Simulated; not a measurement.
# HfIr3: response properties, part 2 of 4

This session takes HfIr3 and sets out to relax the cell, tighten the relaxation for response calculations, get the zone-centre modes, read the electric field gradients at the nuclei and get the elastic tensor.

DFT LDA, scalar-relativistic, plane waves, PAW. The steps go on from the part before.

### 3 The relaxation

File input.yaml:

```yaml
crystal:
  lattice:
    - [3.926, 0.0, 0.0]
    - [0.0, 3.926, 0.0]
    - [0.0, 0.0, 3.926]
  atoms:
    - { symbol: Hf, position: [0.0, 0.0, 0.0] }
    - { symbol: Ir, position: [0.0, 0.5, 0.5] }
    - { symbol: Ir, position: [0.5, 0.0, 0.5] }
    - { symbol: Ir, position: [0.5, 0.5, 0.0] }
basis:
  ecutwfc: 420
kpoints:
  mp_grid: { grid: [12, 12, 12] }
hamiltonian:
  xc: lda
scf:
  occupations: { method: gaussian, width: 0.1 }
output:
  forces: true
  stress: true
  eigenvalues: true
  write_density: true
  write_potential: true
  elf: true
  volumetric_format: npy
relax:
  adjacent_minimum: "off"
  f_tol: 0.005
  max_steps: 80
  cell: { stress_tol: 0.05 }
```

Started as:

```bash
dft run input.yaml --threads 1 --pin off --max-ram 3072MiB --backend cpu --events-out ev --progress --plain --runs-dir out
```

The log of the run:

```text
Warning: RAYON_NUM_THREADS=1 ignored (pool sized by the plan → 1); use --threads N
Engine: dft, aarch64-unknown-linux-gnu
Pseudopotentials: kind: paw
Pseudopotential: Hf, paw, valence charge 26, recommended cutoff 420 eV (normal), Hf.paw
Pseudopotential: Ir, paw, valence charge 17, recommended cutoff 420 eV (normal), Ir.paw
Functional definition: SPW92
  exchange = slater_x
  correlation = pw_c
Crystal: 4 atoms, lattice volume = 60.513 Å³
Basis set: ecut = 420 eV, 1213 PW (Γ)
Bands: 47, of which v1, the nominal top of the filled ones, is band 39 counted from 1 (38 counted from 0)
Symmetry: 48 space group operations
Space group: Pm-3m (ITA 221), of the structure as read, at distance tolerance 3.9e-5 Å
k-points: 84 of 1728
Non-local potential: Hf, projectors of the file, l = 0: 3, l = 1: 2, l = 2: 2, l = 3: 3
Non-local potential: Ir, projectors of the file, l = 0: 3, l = 1: 2, l = 2: 2, l = 3: 1
PAW form: soft (Blöchl's): semilocal exchange-correlation on the pseudo side does not see the compensation charge
PAW frozen core: Hf, regenerated for the run's functional, and the local potential with it (the file was generated under x = pbe(κ = 0.804, μ = 0.2195149727645171), c = pbe(β = 0.06672455060314922))
PAW frozen core: Ir, regenerated for the run's functional, and the local potential with it (the file was generated under x = pbe(κ = 0.804, μ = 0.2195149727645171), c = pbe(β = 0.06672455060314922))
PAW one-centre angular grid: Hf, 590 points (default); XC on 64 Gauss nodes
PAW one-centre angular grid: Ir, 590 points (default); XC on 64 Gauss nodes
Initial density: superposition of atomic densities (neutral atoms: chi_scale 0, normalization atom), corrected by the library's trained network
Initial wavefunctions: pseudopotential atomic-orbital guess
Functional: x = slater, c = lda
SCF iter   1: F=—  HF=-50470.203038 eV  |F-HF|=—  |Δ(HF+E_count)|=         —  Δρ=6.43e-3  dr2=1.58e-2  ethr=1.77e-3  ⟨swp⟩=5.5  Hψ=12314  notcnv=0  defer=7
preconditioner: auto → Kerker (q_TF=auto, 2.840 Å⁻¹)  [metal: Δε(μ)=0.004 eV  Ē_g=12.592 eV  σ=0.100 eV  W_gap=0.02  n_scr=26 (ndim 8)  ℏωp=34.1 eV  f_vac=0.000  D(μ)=3.11/eV (n_scr^D=26)]
SCF iter   2: F=—  HF=-50470.202715 eV  |F-HF|=—  |Δ(HF+E_count)|=   3.23e-4  Δρ=3.71e-3  dr2=6.85e-3  ethr=2.06e-5  ⟨swp⟩=2.1  Hψ=5797  notcnv=0  defer=8
SCF iter   3: F=—  HF=-50470.201878 eV  |F-HF|=—  |Δ(HF+E_count)|=   8.37e-4  Δρ=9.43e-4  dr2=1.13e-3  ethr=8.89e-6  ⟨swp⟩=2.0  Hψ=5029  notcnv=0  defer=8
SCF iter   4: F=—  HF=-50470.201246 eV  |F-HF|=—  |Δ(HF+E_count)|=   6.32e-4  Δρ=5.67e-4  dr2=1.79e-4  ethr=1.47e-6  ⟨swp⟩=2.0  Hψ=6548  notcnv=0  defer=8
SCF iter   5: F=—  HF=-50470.201200 eV  |F-HF|=—  |Δ(HF+E_count)|=   4.55e-5  Δρ=8.16e-5  dr2=4.40e-6  ethr=2.33e-7  ⟨swp⟩=2.0  Hψ=6365  notcnv=0  defer=8
SCF iter   6: F=—  HF=-50470.201200 eV  |F-HF|=—  |Δ(HF+E_count)|=   1.04e-7  Δρ=2.21e-5  dr2=1.41e-7  ethr=5.71e-9  ⟨swp⟩=2.0  Hψ=6633  notcnv=0  defer=8
SCF iter   7: F=-50470.201200 eV  HF=-50470.201200 eV  |F-HF|=3.49e-9  |Δ(HF+E_count)|=   1.07e-7  Δρ=3.33e-6  dr2=8.02e-9  ethr=1.30e-10  ⟨swp⟩=11.5  Hψ=24443  notcnv=0
SCF 1 converged in 7 iterations: F = -50470.201200 eV  dr2 = 8.02e-9
relax step   1: F+E_penalty+E_count = -50470.20120014 eV  Δ(F+E_penalty+E_count) = +0.000e0 eV  max|allowed force component| = 2.514e-28 eV/Å  Δτ_max = 0.0000 Å  P = -6.298 GPa  Ω = 60.513 Å³  (7 SCF iters, dr2 threshold 1.00e-7 eV, accepted)
Crystal: 4 atoms, lattice volume = 56.484 Å³
Basis set: ecut = 420 eV, 1141 PW (Γ)
Initial density: handed on by an earlier stage of this run
Initial wavefunctions: those handed on with the density
iter 1 solved again at ethr=2.90e-4 eV; its pass at ethr=3.10e-3 eV (dr2=2.24e-1 eV) is discarded
SCF iter   1: F=—  HF=-50470.125882 eV  |F-HF|=—  |Δ(HF+E_count)|=         —  Δρ=1.31e-2  dr2=2.25e-1  ethr=2.90e-4  ⟨swp⟩=1.1  Hψ=16141  notcnv=0
preconditioner: auto → Kerker (q_TF=auto, 2.873 Å⁻¹)  [metal: Δε(μ)=0.004 eV  Ē_g=13.054 eV  σ=0.100 eV  W_gap=0.03  n_scr=26 (ndim 8)  ℏωp=35.3 eV  f_vac=0.000  D(μ)=2.77/eV (n_scr^D=26)]
SCF iter   2: F=—  HF=-50470.099868 eV  |F-HF|=—  |Δ(HF+E_count)|=   2.60e-2  Δρ=7.72e-3  dr2=8.63e-2  ethr=2.90e-4  ⟨swp⟩=1.0  Hψ=3948  notcnv=0
SCF iter   3: F=—  HF=-50470.083507 eV  |F-HF|=—  |Δ(HF+E_count)|=   1.64e-2  Δρ=1.95e-3  dr2=4.42e-3  ethr=1.12e-4  ⟨swp⟩=2.0  Hψ=4745  notcnv=0
SCF iter   4: F=—  HF=-50470.081263 eV  |F-HF|=—  |Δ(HF+E_count)|=   2.24e-3  Δρ=1.22e-3  dr2=9.74e-4  ethr=5.74e-6  ⟨swp⟩=2.0  Hψ=6422  notcnv=0
SCF iter   5: F=—  HF=-50470.081028 eV  |F-HF|=—  |Δ(HF+E_count)|=   2.35e-4  Δρ=2.79e-4  dr2=2.52e-5  ethr=1.27e-6  ⟨swp⟩=2.0  Hψ=6898  notcnv=0
SCF iter   6: F=—  HF=-50470.081016 eV  |F-HF|=—  |Δ(HF+E_count)|=   1.22e-5  Δρ=4.46e-5  dr2=9.61e-7  ethr=3.28e-8  ⟨swp⟩=2.5  Hψ=6334  notcnv=0
SCF iter   7: F=—  HF=-50470.081016 eV  |F-HF|=—  |Δ(HF+E_count)|=   4.02e-7  Δρ=1.52e-5  dr2=1.45e-7  ethr=5.19e-10  ⟨swp⟩=9.1  Hψ=30216  notcnv=0
SCF iter   8: F=-50470.081016 eV  HF=-50470.081016 eV  |F-HF|=3.14e-9  |Δ(HF+E_count)|=   9.05e-8  Δρ=3.73e-6  dr2=7.28e-9  ethr=1.89e-10  ⟨swp⟩=7.1  Hψ=22518  notcnv=0
SCF 2 converged in 8 iterations: F = -50470.081016 eV  dr2 = 7.28e-9
relax step   2: F+E_penalty+E_count = -50470.08101636 eV  Δ(F+E_penalty+E_count) = +1.202e-1 eV  max|allowed force component| = 9.506e-29 eV/Å  Δτ_max = 0.0000 Å  P = +17.491 GPa  Ω = 56.484 Å³  energy of the carried Pulay correction = +1.280e-3 eV  (8 SCF iters, dr2 threshold 4.00e-7 eV, rejected (line search))
Crystal: 4 atoms, lattice volume = 59.392 Å³
Basis set: ecut = 420 eV, 1189 PW (Γ)
iter 1 solved again at ethr=1.76e-4 eV; its pass at ethr=3.10e-3 eV (dr2=1.35e-1 eV) is discarded
SCF iter   1: F=—  HF=-50470.252423 eV  |F-HF|=—  |Δ(HF+E_count)|=         —  Δρ=9.82e-3  dr2=1.36e-1  ethr=1.76e-4  ⟨swp⟩=1.2  Hψ=16199  notcnv=0
preconditioner: auto → Kerker (q_TF=auto, 2.849 Å⁻¹)  [metal: Δε(μ)=0.010 eV  Ē_g=12.630 eV  σ=0.100 eV  W_gap=0.05  n_scr=26 (ndim 8)  ℏωp=34.4 eV  f_vac=0.000  D(μ)=3.15/eV (n_scr^D=26)]
SCF iter   2: F=—  HF=-50470.236932 eV  |F-HF|=—  |Δ(HF+E_count)|=   1.55e-2  Δρ=5.73e-3  dr2=5.13e-2  ethr=1.76e-4  ⟨swp⟩=1.0  Hψ=3948  notcnv=0
SCF iter   3: F=—  HF=-50470.227331 eV  |F-HF|=—  |Δ(HF+E_count)|=   9.60e-3  Δρ=1.41e-3  dr2=2.56e-3  ethr=6.67e-5  ⟨swp⟩=2.0  Hψ=4755  notcnv=0
SCF iter   4: F=—  HF=-50470.226081 eV  |F-HF|=—  |Δ(HF+E_count)|=   1.25e-3  Δρ=8.53e-4  dr2=5.08e-4  ethr=3.33e-6  ⟨swp⟩=2.0  Hψ=6448  notcnv=0
SCF iter   5: F=—  HF=-50470.225965 eV  |F-HF|=—  |Δ(HF+E_count)|=   1.16e-4  Δρ=2.17e-4  dr2=1.81e-5  ethr=6.60e-7  ⟨swp⟩=2.0  Hψ=6891  notcnv=0
SCF iter   6: F=—  HF=-50470.225963 eV  |F-HF|=—  |Δ(HF+E_count)|=   1.93e-6  Δρ=2.87e-5  dr2=5.32e-7  ethr=2.35e-8  ⟨swp⟩=2.0  Hψ=5693  notcnv=0
SCF iter   7: F=—  HF=-50470.225961 eV  |F-HF|=—  |Δ(HF+E_count)|=   2.24e-6  Δρ=1.15e-5  dr2=1.01e-7  ethr=6.91e-10  ⟨swp⟩=2.0  Hψ=6721  notcnv=0
SCF iter   8: F=—  HF=-50470.225960 eV  |F-HF|=—  |Δ(HF+E_count)|=   6.45e-8  Δρ=2.60e-6  dr2=4.10e-9  ethr=1.31e-10  ⟨swp⟩=2.0  Hψ=6887  notcnv=0
SCF iter   9: F=—  HF=-50470.225960 eV  |F-HF|=—  |Δ(HF+E_count)|=  7.86e-10  Δρ=7.19e-7  dr2=4.07e-10  ethr=5.32e-12  ⟨swp⟩=2.0  Hψ=6820  notcnv=0
SCF iter  10: F=-50470.225960 eV  HF=-50470.225960 eV  |F-HF|=2.18e-11  |Δ(HF+E_count)|=  1.38e-10  Δρ=1.28e-7  dr2=7.81e-12  ethr=1.00e-12  ⟨swp⟩=4.5  Hψ=18832  notcnv=0
SCF 3 converged in 10 iterations: F = -50470.225960 eV  dr2 = 7.81e-12
relax step   3: F+E_penalty+E_count = -50470.22596048 eV  Δ(F+E_penalty+E_count) = -2.476e-2 eV  max|allowed force component| = 5.969e-29 eV/Å  Δτ_max = 0.0000 Å  P = -0.574 GPa  Ω = 59.392 Å³  energy of the carried Pulay correction = +3.476e-4 eV  (10 SCF iters, accepted)
Crystal: 4 atoms, lattice volume = 59.287 Å³
iter 1 solved again at ethr=2.28e-7 eV; its pass at ethr=3.10e-3 eV (dr2=1.75e-4 eV) is discarded
SCF iter   1: F=—  HF=-50470.226217 eV  |F-HF|=—  |Δ(HF+E_count)|=         —  Δρ=3.47e-4  dr2=1.68e-4  ethr=2.28e-7  ⟨swp⟩=2.1  Hψ=13525  notcnv=0
preconditioner: auto → Kerker (q_TF=auto, 2.850 Å⁻¹)  [metal: Δε(μ)=0.012 eV  Ē_g=12.691 eV  σ=0.100 eV  W_gap=0.07  n_scr=26 (ndim 8)  ℏωp=34.4 eV  f_vac=0.000  D(μ)=3.10/eV (n_scr^D=26)]
SCF iter   2: F=—  HF=-50470.226198 eV  |F-HF|=—  |Δ(HF+E_count)|=   1.92e-5  Δρ=2.03e-4  dr2=6.38e-5  ethr=2.18e-7  ⟨swp⟩=1.0  Hψ=3948  notcnv=0
SCF iter   3: F=—  HF=-50470.226186 eV  |F-HF|=—  |Δ(HF+E_count)|=   1.17e-5  Δρ=5.08e-5  dr2=3.23e-6  ethr=8.28e-8  ⟨swp⟩=2.0  Hψ=4648  notcnv=0
SCF iter   4: F=—  HF=-50470.226184 eV  |F-HF|=—  |Δ(HF+E_count)|=   1.71e-6  Δρ=3.11e-5  dr2=7.19e-7  ethr=4.19e-9  ⟨swp⟩=2.0  Hψ=6369  notcnv=0
iter 5 did not close the SCF: its close was put off for the readings that it lacked (scf_convergence_deferred on its scf_iter line)
SCF iter   5: F=-50470.226184 eV  HF=-50470.226184 eV  |F-HF|=2.08e-8  |Δ(HF+E_count)|=   1.57e-7  Δρ=7.35e-6  dr2=1.70e-8  ethr=9.34e-10  ⟨swp⟩=2.0  Hψ=6906  notcnv=0
SCF iter   6: F=-50470.226184 eV  HF=-50470.226184 eV  |F-HF|=1.46e-11  |Δ(HF+E_count)|=   1.18e-8  Δρ=1.06e-6  dr2=7.21e-10  ethr=2.21e-11  ⟨swp⟩=5.2  Hψ=20738  notcnv=0
SCF 4 converged in 6 iterations: F = -50470.226184 eV  dr2 = 7.21e-10
relax step   4: F+E_penalty+E_count = -50470.22618403 eV  Δ(F+E_penalty+E_count) = -2.236e-4 eV  max|allowed force component| = 7.757e-30 eV/Å  Δτ_max = 0.0000 Å  P = -0.005 GPa  Ω = 59.287 Å³  energy of the carried Pulay correction = +3.805e-4 eV  (6 SCF iters, dr2 threshold 4.00e-7 eV, accepted)
Initial wavefunctions: pseudopotential atomic-orbital guess (no wavefunctions were taken with the density)
iter 1 solved again at ethr=2.96e-8 eV; its pass at ethr=3.10e-3 eV (dr2=2.28e-5 eV) is discarded
SCF iter   1: F=—  HF=-50470.225776 eV  |F-HF|=—  |Δ(HF+E_count)|=         —  Δρ=4.39e-5  dr2=1.80e-7  ethr=2.96e-8  ⟨swp⟩=3.8  Hψ=23509  notcnv=0
preconditioner: auto → Kerker (q_TF=auto, 2.850 Å⁻¹)  [metal: Δε(μ)=0.010 eV  Ē_g=12.689 eV  σ=0.100 eV  W_gap=0.05  n_scr=26 (ndim 8)  ℏωp=34.4 eV  f_vac=0.000  D(μ)=3.10/eV (n_scr^D=26)]
SCF iter   2: F=—  HF=-50470.225780 eV  |F-HF|=—  |Δ(HF+E_count)|=   3.33e-6  Δρ=2.39e-5  dr2=7.08e-8  ethr=2.34e-10  ⟨swp⟩=2.1  Hψ=6831  notcnv=0
SCF iter   3: F=—  HF=-50470.225780 eV  |F-HF|=—  |Δ(HF+E_count)|=   1.80e-8  Δρ=1.26e-5  dr2=1.60e-8  ethr=9.19e-11  ⟨swp⟩=2.0  Hψ=4798  notcnv=0
SCF iter   4: F=—  HF=-50470.225780 eV  |F-HF|=—  |Δ(HF+E_count)|=   5.01e-9  Δρ=7.44e-7  dr2=2.29e-10  ethr=2.07e-11  ⟨swp⟩=2.0  Hψ=5890  notcnv=0
SCF iter   5: F=—  HF=-50470.225780 eV  |F-HF|=—  |Δ(HF+E_count)|=  4.37e-11  Δρ=1.73e-7  dr2=8.17e-12  ethr=1.00e-12  ⟨swp⟩=2.1  Hψ=6275  notcnv=0
SCF iter   6: F=-50470.225780 eV  HF=-50470.225780 eV  |F-HF|=3.64e-11  |Δ(HF+E_count)|=  3.64e-11  Δρ=3.45e-8  dr2=1.34e-12  ethr=1.00e-12  ⟨swp⟩=5.0  Hψ=16385  notcnv=0
SCF 5 converged in 6 iterations: F = -50470.225780 eV  dr2 = 1.34e-12
relax step   5: F+E_penalty+E_count = -50470.22577958 eV  Δ(F+E_penalty+E_count) = +4.045e-4 eV  max|allowed force component| = 1.295e-29 eV/Å  Δτ_max = 0.0000 Å  P = +0.003 GPa  Ω = 59.287 Å³  stress off target by 3.08e-3 GPa  SCF on the basis re-selected at this cell (its energy is not comparable with the rows above)  (6 SCF iters)
basis re-selected at this cell: Δ(F+E_penalty+E_count) = +4.045e-4 eV, ΔP = +0.008 GPa vs the last step (what re-selecting the basis moved, of the pressure what is left beyond the Pulay correction that the steps carried, after the strain that the cell walked since its last selection, with what the two solves' SCF thresholds leave and, on support functions, any second-order correction that the steps lacked; it is no measure of the basis error at this ecutwfc). This SCF's stress stands 3.08e-3 GPa from its target on what of the cell is left free (relax.cell.stress_tol is 5.00e-2 GPa) and its largest allowed force component is 1.30e-29 eV/Å (relax.f_tol is 5.00e-3 eV/Å): within both
SCF converged after 6 iterations
Free energy (F): -50470.225780 eV
Harris-Foulkes:  -50470.225780 eV  (|F-HF|=3.64e-11)
Internal energy: -50470.210270 eV  (E = F + TS)
E sigma→0 (E₀):  -50470.218025 eV
Entropy (-TS):   -0.015510 eV (-3.877 meV/atom)
Fermi energy:    25.080874 eV
--- Per-component energies (eV) ---
  E_band       = -58.729494
  E_kinetic    = 2302.854398
  E_local      = -7776.843048  (includes V_loc(G=0)·N_el)
  E_nonlocal   = -991.293202
  E_hartree    = 3441.570479
  E_xc         = -1101.307806
  E_vxc        = -1172.046669  (∫ρ·V_xc dr)
  E_paw        = -33547.687727  (= ΣΔE_a)
  E_vpaw       = 695.457986  (= ΣTr[D̂ρ^β])
  E_aug_tail   = 0.000147  (compensation charges beyond the density's cutoff)
  E_ewald      = -12801.195559
  E_core_change = 3.692049  (= ΣΔE_core)
  E_smearing   = -0.015510  (= −TS)
  E_closure    = -0.000000  (closes the sum)
  Σ components = -50470.225780   (vs F -50470.225780, Δ=0.00e0)
--- Forces (eV/Å), atoms counted from 1 ---
  atom   1  Hf     0.00000000     0.00000000    -0.00000000
  atom   2  Ir     0.00000000     0.00000000     0.00000000
  atom   3  Ir     0.00000000    -0.00000000     0.00000000
  atom   4  Ir    -0.00000000     0.00000000     0.00000000
  max |Σ_I F_I| component: 2.26e-29 eV/Å
--- Stress (GPa, compression-positive) ---
        0.003085       0.000000      -0.000000
        0.000000       0.003085      -0.000000
       -0.000000      -0.000000       0.003085
  P = ⅓ Tr σ = 0.0031 GPa (0.031 kbar)
--- Band table (eV; the first three rows and the last of 84) ---
  k-point 0: bands = ["-66.9622", "-66.9088", "-66.9088", "-35.9525", "-23.9993", "-23.9993", "-23.9993", "-23.6951", "-23.6951", "-23.6951", "-23.5423", "-23.5423", "-23.5423", "-4.7171", "-4.7171", "-4.7171", "14.0773", "14.0773", "14.0773", "14.0833", "14.0833", "14.0833", "14.0882", "15.3662", "18.5007", "18.5300", "18.5300", "19.1299", "19.1299", "19.1299", "22.7244", "22.7244", "22.7244", "25.0986", "25.0986", "26.4674", "27.0583", "27.0583", "27.0583", "28.1098", "28.1098", "28.1098", "29.9887", "29.9887", "31.9936", "31.9936", "31.9936"]
  k-point 1: bands = ["-66.9614", "-66.9096", "-66.9088", "-35.9526", "-23.9949", "-23.9949", "-23.9918", "-23.6964", "-23.6964", "-23.6955", "-23.5503", "-23.5455", "-23.5455", "-4.7245", "-4.7186", "-4.7186", "14.0760", "14.0769", "14.0769", "14.0816", "14.0832", "14.0832", "14.0875", "15.4736", "18.5598", "18.5988", "18.6168", "19.1722", "19.2020", "19.2020", "22.6500", "22.7734", "22.7734", "25.0026", "25.1126", "26.3593", "26.4427", "26.4427", "27.0587", "27.5571", "28.4989", "28.4989", "29.9112", "30.0560", "31.9727", "31.9832", "31.9832"]
  k-point 2: bands = ["-66.9590", "-66.9120", "-66.9088", "-35.9528", "-23.9821", "-23.9821", "-23.9696", "-23.7005", "-23.7005", "-23.6966", "-23.5739", "-23.5544", "-23.5544", "-4.7449", "-4.7227", "-4.7227", "14.0725", "14.0756", "14.0756", "14.0772", "14.0829", "14.0829", "14.0853", "15.7893", "18.6975", "18.8214", "18.8704", "19.2966", "19.4165", "19.4165", "22.4394", "22.9119", "22.9119", "24.7263", "25.1448", "25.4603", "25.4603", "26.0413", "26.4007", "27.0597", "28.6715", "28.6715", "29.6953", "29.9153", "31.9200", "32.2445", "32.2445"]
  k-point 83: bands = ["-66.9264", "-66.9264", "-66.9264", "-35.9497", "-24.1620", "-23.9391", "-23.9391", "-23.9391", "-23.5816", "-23.5816", "-23.5370", "-23.5370", "-23.5370", "-4.7543", "-4.7543", "-4.7543", "14.0770", "14.0770", "14.0770", "14.0821", "14.0821", "14.0821", "14.0833", "18.2314", "18.2314", "18.2314", "18.8226", "21.8372", "21.8372", "21.8372", "22.6598", "22.6598", "22.6598", "23.3522", "23.3522", "24.9512", "26.0237", "26.0237", "26.0237", "26.5047", "26.5047", "26.5047", "29.1259", "29.1259", "29.1259", "30.9015", "30.9015"]
--- Relaxed structure (4 steps of the walk, 3 accepted, 1 SCFs on fresh bases) ---
  F+E_penalty+E_count = -50470.22577958 eV   max|allowed force component| = 1.295e-29 eV/Å   (the final SCF, on the basis selected at the relaxed cell)
  cell:  # Å, volume = 59.2866 Å³
    - [3.8992900987978083, -3.932106969790606e-34, -1.2037062152420224e-34]
    - [-9.067920154823235e-34, 3.8992900987978083, 1.6049416203226965e-35]
    - [-3.7716128077583367e-34, 1.6049416203226965e-35, 3.8992900987978083]
  atoms:
    - { symbol: Hf, position: [-2.8187070127203577e-46, -1.057305598341107e-47, 5.576996562678367e-48] }
    - { symbol: Ir, position: [2.299646756563325e-47, 0.5, 0.5] }
    - { symbol: Ir, position: [0.5, -6.87268035641332e-48, 0.5] }
    - { symbol: Ir, position: [0.5, 0.5, -1.6731507085177145e-47] }
```

Wall time 64 s (1 thread of Arm Neoverse V2, shared host); peak memory 0.46 GiB.

The steps of the relaxation:

```csv
step,energy from step 1 (eV/cell),largest force component (eV/Å),pressure (GPa),volume (Å³)
1,0.0000,0.0000,-6.30,60.51
2,0.1202,0.0000,17.49,56.48
3,-0.0248,0.0000,-0.57,59.39
4,-0.0250,0.0000,-0.01,59.29
5,-0.0246,0.0000,0.00,59.29
```

Step 1 is the start. Step 5 repeats the geometry before it on a plane-wave basis chosen anew for that cell, so its energy need not be comparable with the rows above. Step 2 was tried and not accepted.

|  | before | after | change |
| --- | --- | --- | --- |
| a (Å) | 3.926 | 3.899 | -0.7 % |
| b (Å) | 3.926 | 3.899 | -0.7 % |
| c (Å) | 3.926 | 3.899 | -0.7 % |
| volume (Å³/atom) | 15.13 | 14.82 | -2.0 % |
| shortest distance (Å) | 2.776 | 2.757 | -0.7 % |
| space group (0.01 Å) | Pm-3m | Pm-3m | same |

The run keeps the 48 symmetry operations of the start, so it could not have lowered the symmetry.

Density in a lattice plane of the grid's cell (edges 3.90 and 3.90 Å, at 1.000 of the third edge), which holds Hf and Ir.

Ten even steps from '0' (0.19 e/Å³) to '9' (35.59 e/Å³):
```
875310000000000000001357
543100000000000000000134
211000000000000000000011
000000000000000000000000
000000000000000000000000
000000000000000000000000
000000000011111000000000
000000000112221100000000
000000001122222110000000
000000001122222110000000
000000001122222110000000
000000000112221100000000
000000000011111000000000
000000000000000000000000
000000000000000000000000
000000000000000000000000
211000000000000000000011
543100000000000000000134
875310000000000000001357
986310000000000000001368
```
Columns run along the first of these edges and rows up along the second, over one cell in 24 and 20 even steps from the bottom left corner. Atoms in the plane (fractional): Hf at (1.00, 0.00), Ir at (0.50, 0.50).

ELF in the same plane.

Values, 12 rows by 12 columns:
```
0.83 0.83 0.64 0.19 0.15 0.25 0.27 0.25 0.15 0.19 0.64 0.83
0.73 0.64 0.36 0.16 0.27 0.31 0.29 0.31 0.27 0.16 0.36 0.64
0.24 0.19 0.16 0.29 0.37 0.35 0.33 0.35 0.37 0.29 0.16 0.19
0.12 0.15 0.27 0.37 0.49 0.60 0.61 0.60 0.49 0.37 0.27 0.15
0.20 0.25 0.31 0.35 0.60 0.68 0.57 0.68 0.60 0.35 0.31 0.25
0.24 0.27 0.29 0.33 0.61 0.57 0.28 0.57 0.61 0.33 0.29 0.27
0.20 0.25 0.31 0.35 0.60 0.68 0.57 0.68 0.60 0.35 0.31 0.25
0.12 0.15 0.27 0.37 0.49 0.60 0.61 0.60 0.49 0.37 0.27 0.15
0.24 0.19 0.16 0.29 0.37 0.35 0.33 0.35 0.37 0.29 0.16 0.19
0.73 0.64 0.36 0.16 0.27 0.31 0.29 0.31 0.27 0.16 0.36 0.64
0.83 0.83 0.64 0.19 0.15 0.25 0.27 0.25 0.15 0.19 0.64 0.83
0.76 0.83 0.73 0.24 0.12 0.20 0.24 0.20 0.12 0.24 0.73 0.83
```
Columns run along the first of these edges and rows up along the second, over one cell in 12 and 12 even steps from the bottom left corner. Atoms in the plane (fractional): Hf at (1.00, 0.00), Ir at (0.50, 0.50).

Both are smooth fields of the valence electrons: close to the nuclei they are not physical.

[end of part 2 of 4]
